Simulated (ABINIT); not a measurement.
# MoRu (P-6m2) in ABINIT: further runs

One crystal, MoRu, is run at these levels: PBEsol; tasks: single point.

Everything below comes from runs of ABINIT 10.8.3 (patched build). Logs are shortened: lines on timing, memory, paths and dates and some standing lists are left out, and cuts for length are marked. The log counts tension as positive stress, the text compression.

**1. The structure**

Symmetry: P-6m2, No. 187, hexagonal system. The conventional cell has a = 2.777 Å, b = 2.777 Å, c = 4.464 Å, α = 90.00°, β = 90.00°, γ = 120.00°. Ru (site symmetry -6m2) is surrounded by 6 Mo at 2.75 Å and 6 Ru at 2.78 Å. Around Mo (site symmetry -6m2) lie 6 Ru at 2.75 Å and 6 Mo at 2.78 Å.

The cell comes from a database or a generator and needn't be the stable form of this composition.

**2. Single point, PBEsol**

The input, run.abi:

```
pp_dirpath "./"
pseudos "Ru.upf, Mo.upf"

acell 5.2485532989 5.248553299 8.4351837306
rprim
     1.0000000000     0.0000000000     0.0000000000
    -0.5000000000     0.8660254038     0.0000000000
     0.0000000000     0.0000000000     1.0000000000
ntypat 2
znucl 44 42
natom 2
typat 1 2
xcart
    -0.0000000001     1.6035411802     2.2318535000
     1.3887073981     0.8017705900     0.0000000000 Angstrom

ecut 42.0

kptopt 1
ngkpt 11 11 6
nshiftk 1
shiftk 0.0 0.0 0.0

ixc -116133

nband 19
occopt 3
tsmear 0.05 eV

nstep 100
tolvrs 1.0e-10

iomode 3
prtwf 0
prteig 0
prtebands 0
enunit 2
prtden 1
prtvha 1
prtvclmb 1
prtpot 1
prtelf 1
```

Potentials or basis: PseudoDojo NC SR PBEsol v0.4.1 standard.

Command:

```console
$ abinit run.abi > log 2>&1
```

run.abo:

```text
.Version 10.8.3 of ABINIT
 Symmetries : space group P-6 m 2 (#187); Bravais hP (primitive hexag.)
================================================================================
 Values of the parameters that define the memory need of the present run
     intxc =       0    ionmov =       0      iscf =       7    lmnmax =       6
     lnmax =       6     mgfft =      50  mpssoang =       3    mqgrid =    3001
     natom =       2  nloc_mem =       1    nspden =       1   nspinor =       1
    nsppol =       1      nsym =      12    n1xccc =    2501    ntypat =       2
    occopt =       3   xclevel =       2
       mpw =        2643          nfft =       51200          nkpt =          64
================================================================================
================================================================================

--------------------------------------------------------------------------------
------------- Echo of variables that govern the present computation ------------
--------------------------------------------------------------------------------
 -outvars: echo values of preprocessed input variables --------
            acell      5.2485532989E+00  5.2485532990E+00  8.4351837306E+00 Bohr
              amu      1.01070000E+02  9.59400000E+01
             ecut      4.20000000E+01 Hartree
           enunit           2
                       outvar_i_n : Printing only first  50 k-points.
              ixc     -116133
                       outvar_i_n : Printing only first  50 k-points.
         kptrlatt       11    0    0      0   11    0      0    0    6
          kptrlen      5.06111024E+01
            natom           2
            nband          19
            ngfft          32      32      50
             nkpt          64
            nstep         100
             nsym          12
           ntypat           2
                       prtocc : prtvol=0, do not print more k-points.
           occopt           3
        prtebands           0
           prteig           0
           prtelf           1
           prtpot           1
         prtvclmb           1
           prtvha           1
            prtwf           0
            rprim      1.0000000000E+00  0.0000000000E+00  0.0000000000E+00
                      -5.0000000000E-01  8.6602540380E-01  0.0000000000E+00
                       0.0000000000E+00  0.0000000000E+00  1.0000000000E+00
          spgroup         187
           tolvrs      1.00000000E-10
           tsmear      1.83746611E-03 Hartree
            typat      1  2
                       outvars : Printing only first  50 k-points.
           xangst     -9.9999778166E-11  1.6035411802E+00  2.2318535000E+00
                       1.3887073970E+00  8.0177059066E-01  1.5074804845E-09
            xcart     -1.8897219338E-10  3.0302536622E+00  4.2175918681E+00
                       2.6242766493E+00  1.5151268321E+00  2.8487252558E-09
             xred      3.3333333354E-01  6.6666666713E-01  5.0000000034E-01
                       6.6666666687E-01  3.3333333380E-01  3.3771940799E-10
            znucl       44.00000   42.00000

================================================================================

 chkinp: Checking input parameters for consistency.

================================================================================
== DATASET  1 ==================================================================

--- !DatasetInfo
iteration_state: {dtset: 1, }
dimensions: {natom: 2, nkpt: 64, mband: 19, nsppol: 1, nspinor: 1, nspden: 1, mpw: 2643, }
cutoff_energies: {ecut:  42.0, pawecutdg:  -1.0, }
electrons: {nelect:   3.00000000E+01, charge:   0.00000000E+00, occopt:   3.00000000E+00, tsmear:   1.83746611E-03, }
meta: {optdriver: 0, ionmov: 0, optcell: 0, iscf: 7, paral_kgb: 0, }
...

 Real(R)+Recip(G) space primitive vectors, cartesian coordinates (Bohr,Bohr^-1):
 R(1)=  5.2485533  0.0000000  0.0000000  G(1)=  0.1905287  0.1100018  0.0000000
 R(2)= -2.6242766  4.5453805  0.0000000  G(2)=  0.0000000  0.2200036  0.0000000
 R(3)=  0.0000000  0.0000000  8.4351837  G(3)=  0.0000000  0.0000000  0.1185511
 Unit cell volume ucvol=  2.0123541E+02 bohr^3
 Angles (23,13,12)=  9.00000000E+01  9.00000000E+01  1.20000000E+02 degrees

 getcut: wavevector=  0.0000  0.0000  0.0000  ngfft=  32  32  50
         ecut(hartree)=     42.000   => boxcut(ratio)=   2.03182

--- Pseudopotential description ------------------------------------------------
- pspini: atom type   1  psp file is ./Ru.upf
12 -116133 2 -1 1584                          pspcod,pspxc,lmax,lloc,mmax
     nproj     2     2     2

- pspini: atom type   2  psp file is ./Mo.upf
12 -116133 2 -1 1640                          pspcod,pspxc,lmax,lloc,mmax
     nproj     2     2     2

   1.08581326E+03                                ecore*ucvol(ha*bohr**3)
--------------------------------------------------------------------------------

================================================================================

--- !BeginCycle
iteration_state: {dtset: 1, }
solver: {iscf: 7, nstep: 100, nline: 4, wfoptalg: 0, }
tolerances: {tolvrs: 1.00E-10, }
...

     iter   Etot(hartree)      deltaE(h)  residm     vres2
 ETOT  1  -171.09975820550    -1.711E+02 2.661E-01 4.530E+02
 ETOT  2  -170.23485536372     8.649E-01 5.702E-02 9.641E+03
 ETOT  3  -171.26827960414    -1.033E+00 1.315E-02 2.394E+02
 ETOT  4  -171.29368409352    -2.540E-02 9.200E-03 3.566E+00
 ETOT  5  -171.29406176700    -3.777E-04 3.214E-03 9.144E-03
 ETOT  6  -171.29406416604    -2.399E-06 8.028E-04 1.337E-03
 ETOT  7  -171.29406436217    -1.961E-07 7.492E-04 6.626E-04
 ETOT  8  -171.29406444011    -7.793E-08 9.382E-04 5.177E-06
 ETOT  9  -171.29406444151    -1.403E-09 6.718E-04 1.791E-07
 ETOT 10  -171.29406444165    -1.434E-10 8.700E-04 4.585E-10
 ETOT 11  -171.29406444167    -1.845E-11 5.647E-04 1.773E-10
 ETOT 12  -171.29406444167    -2.018E-12 6.658E-04 2.614E-11

 At SCF step   12       vres2   =  2.61E-11 < tolvrs=  1.00E-10 =>converged.

 Compute ELF
--------------------------------------------------------------------------------

 Compute kinetic energy density

 Compute gradient of the electron density
 Electron Localization Function (ELF) [min:0;max:1]
)     Maximum=    8.4419E-01  at reduced coord.    0.6563    0.3438    0.8800
)     Minimum=    6.2148E-06  at reduced coord.    0.6563    0.3438    0.0000
   Integrated=    7.0051E+01

--------------------------------------------------------------------------------
 End of ELF section

 Cartesian components of stress tensor (hartree/bohr^3)
  sigma(1 1)=  3.44955400E-04  sigma(3 2)=  0.00000000E+00
  sigma(2 2)=  3.44955398E-04  sigma(3 1)=  0.00000000E+00
  sigma(3 3)=  4.29283495E-04  sigma(2 1)=  2.98743716E-13

--- !ResultsGS
iteration_state: {dtset: 1, }
comment   : Summary of ground state results
lattice_vectors:
- [  5.2485533,   0.0000000,   0.0000000, ]
- [ -2.6242766,   4.5453805,   0.0000000, ]
- [  0.0000000,   0.0000000,   8.4351837, ]
lattice_lengths: [   5.24855,    5.24855,    8.43518, ]
lattice_angles: [ 90.000,  90.000, 120.000, ] # degrees, (23, 13, 12)
lattice_volume:   2.0123541E+02
convergence: {deltae: -2.018E-12, res2:  2.614E-11, residm:  6.658E-04, diffor: null, }
etotal    :  -1.71294064E+02
entropy   :   0.00000000E+00
fermie    :   6.04086651E-01
cartesian_stress_tensor: # hartree/bohr^3
- [  3.44955400E-04,   2.98743716E-13,   0.00000000E+00, ]
- [  2.98743716E-13,   3.44955398E-04,   0.00000000E+00, ]
- [  0.00000000E+00,   0.00000000E+00,   4.29283495E-04, ]
pressure_GPa:  -1.0976E+01
xred      :
- [  3.3333E-01,   6.6667E-01,   5.0000E-01, Ru]
- [  6.6667E-01,   3.3333E-01,   3.3772E-10, Mo]
cartesian_forces: # hartree/bohr
- [ -2.05210470E-28,  -1.18478320E-28,  -0.00000000E+00, ]
- [  2.05210470E-28,   1.18478320E-28,  -0.00000000E+00, ]
force_length_stats: {min:   2.36956640E-28, max:   2.36956640E-28, mean:   2.36956640E-28, }
...

 Integrated electronic density in atomic spheres:
 ------------------------------------------------
 Atom  Sphere_radius  Integrated_density
    1        2.00000         12.84967793
    2        2.00000         10.50786007
================================================================================

 ----iterations are completed or convergence reached----

 Mean square residual over all n,k,spin=   12.267E-07; max=  66.584E-05
 reduced coordinates (array xred) for    2 atoms
       0.333333333535      0.666666667130      0.500000000338
       0.666666666869      0.333333333796      0.000000000338
 rms dE/dt=  8.7941E-28; max dE/dt=  2.1541E-27; dE/dt below (all hartree)
    1       0.000000000000      0.000000000000      0.000000000000
    2       0.000000000000      0.000000000000      0.000000000000

 cartesian coordinates (angstrom) at end:
    1     -0.00000000010000     1.60354118020000     2.23185350000000
    2      1.38870739696053     0.80177059065689     0.00000000150748

 cartesian forces (hartree/bohr) at end:
    1     -0.00000000000000    -0.00000000000000    -0.00000000000000
    2      0.00000000000000     0.00000000000000    -0.00000000000000
 frms,max,avg= 1.3680698E-28 2.0521047E-28   0.000E+00  0.000E+00  0.000E+00 h/b

 cartesian forces (eV/Angstrom) at end:
    1     -0.00000000000000    -0.00000000000000    -0.00000000000000
    2      0.00000000000000     0.00000000000000    -0.00000000000000
 frms,max,avg= 7.0348978E-27 1.0552347E-26   0.000E+00  0.000E+00  0.000E+00 e/A
 length scales=  5.248553298900  5.248553299000  8.435183730600 bohr
              =  2.777414794103  2.777414794156  4.463706996985 angstroms
 Fermi (or HOMO) energy (hartree) =   0.60409   Average Vxc (hartree)=  -0.51638
 Eigenvalues (hartree) for nkpt=  64  k points:
 kpt#   1, nband= 19, wtk=  0.00138, kpt=  0.0000  0.0000  0.0000 (reduced coord)
  -2.05573   -1.62415   -0.95380   -0.94292   -0.94292   -0.67289   -0.64767   -0.64767
   0.34224    0.41536    0.53897    0.53897    0.55460    0.59226    0.59226    0.59375
   0.59375    0.66325    0.71177
      occupation numbers for kpt#   1
   2.00000    2.00000    2.00000    2.00000    2.00000    2.00000    2.00000    2.00000
   2.00000    2.00000    2.00000    2.00000    2.00000    1.99680    1.99680    1.99283
   1.99283    0.00000    0.00000
 prteigrs : prtvol=0 or 1, do not print more k-points.

 Fermi (or HOMO) energy (eV) =  16.43804   Average Vxc (eV)= -14.05143
 Eigenvalues (   eV  ) for nkpt=  64  k points:
 kpt#   1, nband= 19, wtk=  0.00138, kpt=  0.0000  0.0000  0.0000 (reduced coord)
 -55.93920  -44.19541  -25.95420  -25.65808  -25.65808  -18.31033  -17.62398  -17.62398
   9.31284   11.30259   14.66615   14.66615   15.09142   16.11618   16.11618   16.15665
  16.15665   18.04793   19.36828
 prteigrs : prtvol=0 or 1, do not print more k-points.

--- !EnergyTerms
iteration_state     : {dtset: 1, }
comment             : Components of total free energy in Hartree
kinetic             :  5.47428867986509E+01
hartree             :  2.42559429782815E+01
xc                  : -2.71956093639980E+01
Ewald energy        : -1.39954346871945E+02
psp_core            :  5.39573659146549E+00
local_psp           : -1.04745170326914E+02
non_local_psp       :  1.62072160373878E+01
internal            : -1.71293344157071E+02
'-kT*entropy'       : -7.20284602084571E-04
total_energy        : -1.71294064441673E+02
total_energy_eV     : -4.66114894916633E+03
band_energy         : -9.92435643290980E+00
...

 Cartesian components of stress tensor (hartree/bohr^3)
  sigma(1 1)=  3.44955400E-04  sigma(3 2)=  0.00000000E+00
  sigma(2 2)=  3.44955398E-04  sigma(3 1)=  0.00000000E+00
  sigma(3 3)=  4.29283495E-04  sigma(2 1)=  2.98743716E-13

-Cartesian components of stress tensor (GPa)         [Pressure= -1.0976E+01 GPa]
- sigma(1 1)=  1.01489382E+01  sigma(3 2)=  0.00000000E+00
- sigma(2 2)=  1.01489382E+01  sigma(3 1)=  0.00000000E+00
- sigma(3 3)=  1.26299565E+01  sigma(2 1)=  8.78934358E-09

== END DATASET(S) ==============================================================
================================================================================

 -outvars: echo values of variables after computation  --------
            acell      5.2485532989E+00  5.2485532990E+00  8.4351837306E+00 Bohr
           etotal     -1.7129406444E+02
            fcart     -2.0521047000E-28 -1.1847832009E-28 -0.0000000000E+00
                       2.0521047000E-28  1.1847832009E-28 -0.0000000000E+00
            rprim      1.0000000000E+00  0.0000000000E+00  0.0000000000E+00
                      -5.0000000000E-01  8.6602540380E-01  0.0000000000E+00
                       0.0000000000E+00  0.0000000000E+00  1.0000000000E+00
           strten      3.4495539967E-04  3.4495539766E-04  4.2928349465E-04
                       0.0000000000E+00  0.0000000000E+00  2.9874371608E-13
           xangst     -9.9999778166E-11  1.6035411802E+00  2.2318535000E+00
                       1.3887073970E+00  8.0177059066E-01  1.5074804845E-09
             xred      3.3333333354E-01  6.6666666713E-01  5.0000000034E-01
                       6.6666666687E-01  3.3333333380E-01  3.3771940799E-10
 Calculation completed.
```

Wall time 70 s (1 thread of Intel Xeon 6975P-C (Granite Rapids), shared host); peak memory 0.11 GiB.

Results:

```
Free energy                                           : -4661.1489 eV
Pressure                                              : -11.0 GPa
Band gap on the k mesh                                : none (metal or under the smearing width)
Valence electrons inside the program's atomic spheres : Ru 12.85; Mo 10.51
```

Levels at points of the mesh, in eV from the Fermi level:
| k point | band 12 | band 13 | band 14 | band 15 | band 16 | band 17 | band 18 | band 19 |
| --- | --- | --- | --- | --- | --- | --- | --- | --- |
| (0.00, 0.00, 0.00) | -1.77 | -1.35 | -0.32 | -0.32 | -0.28 | -0.28 | 1.61 | 2.93 |
| (0.00, 0.00, 0.50) | -1.97 | -1.97 | -1.37 | -1.24 | -1.24 | 1.31 | 1.31 | 2.74 |

(Part 1 of 2 ends here.)
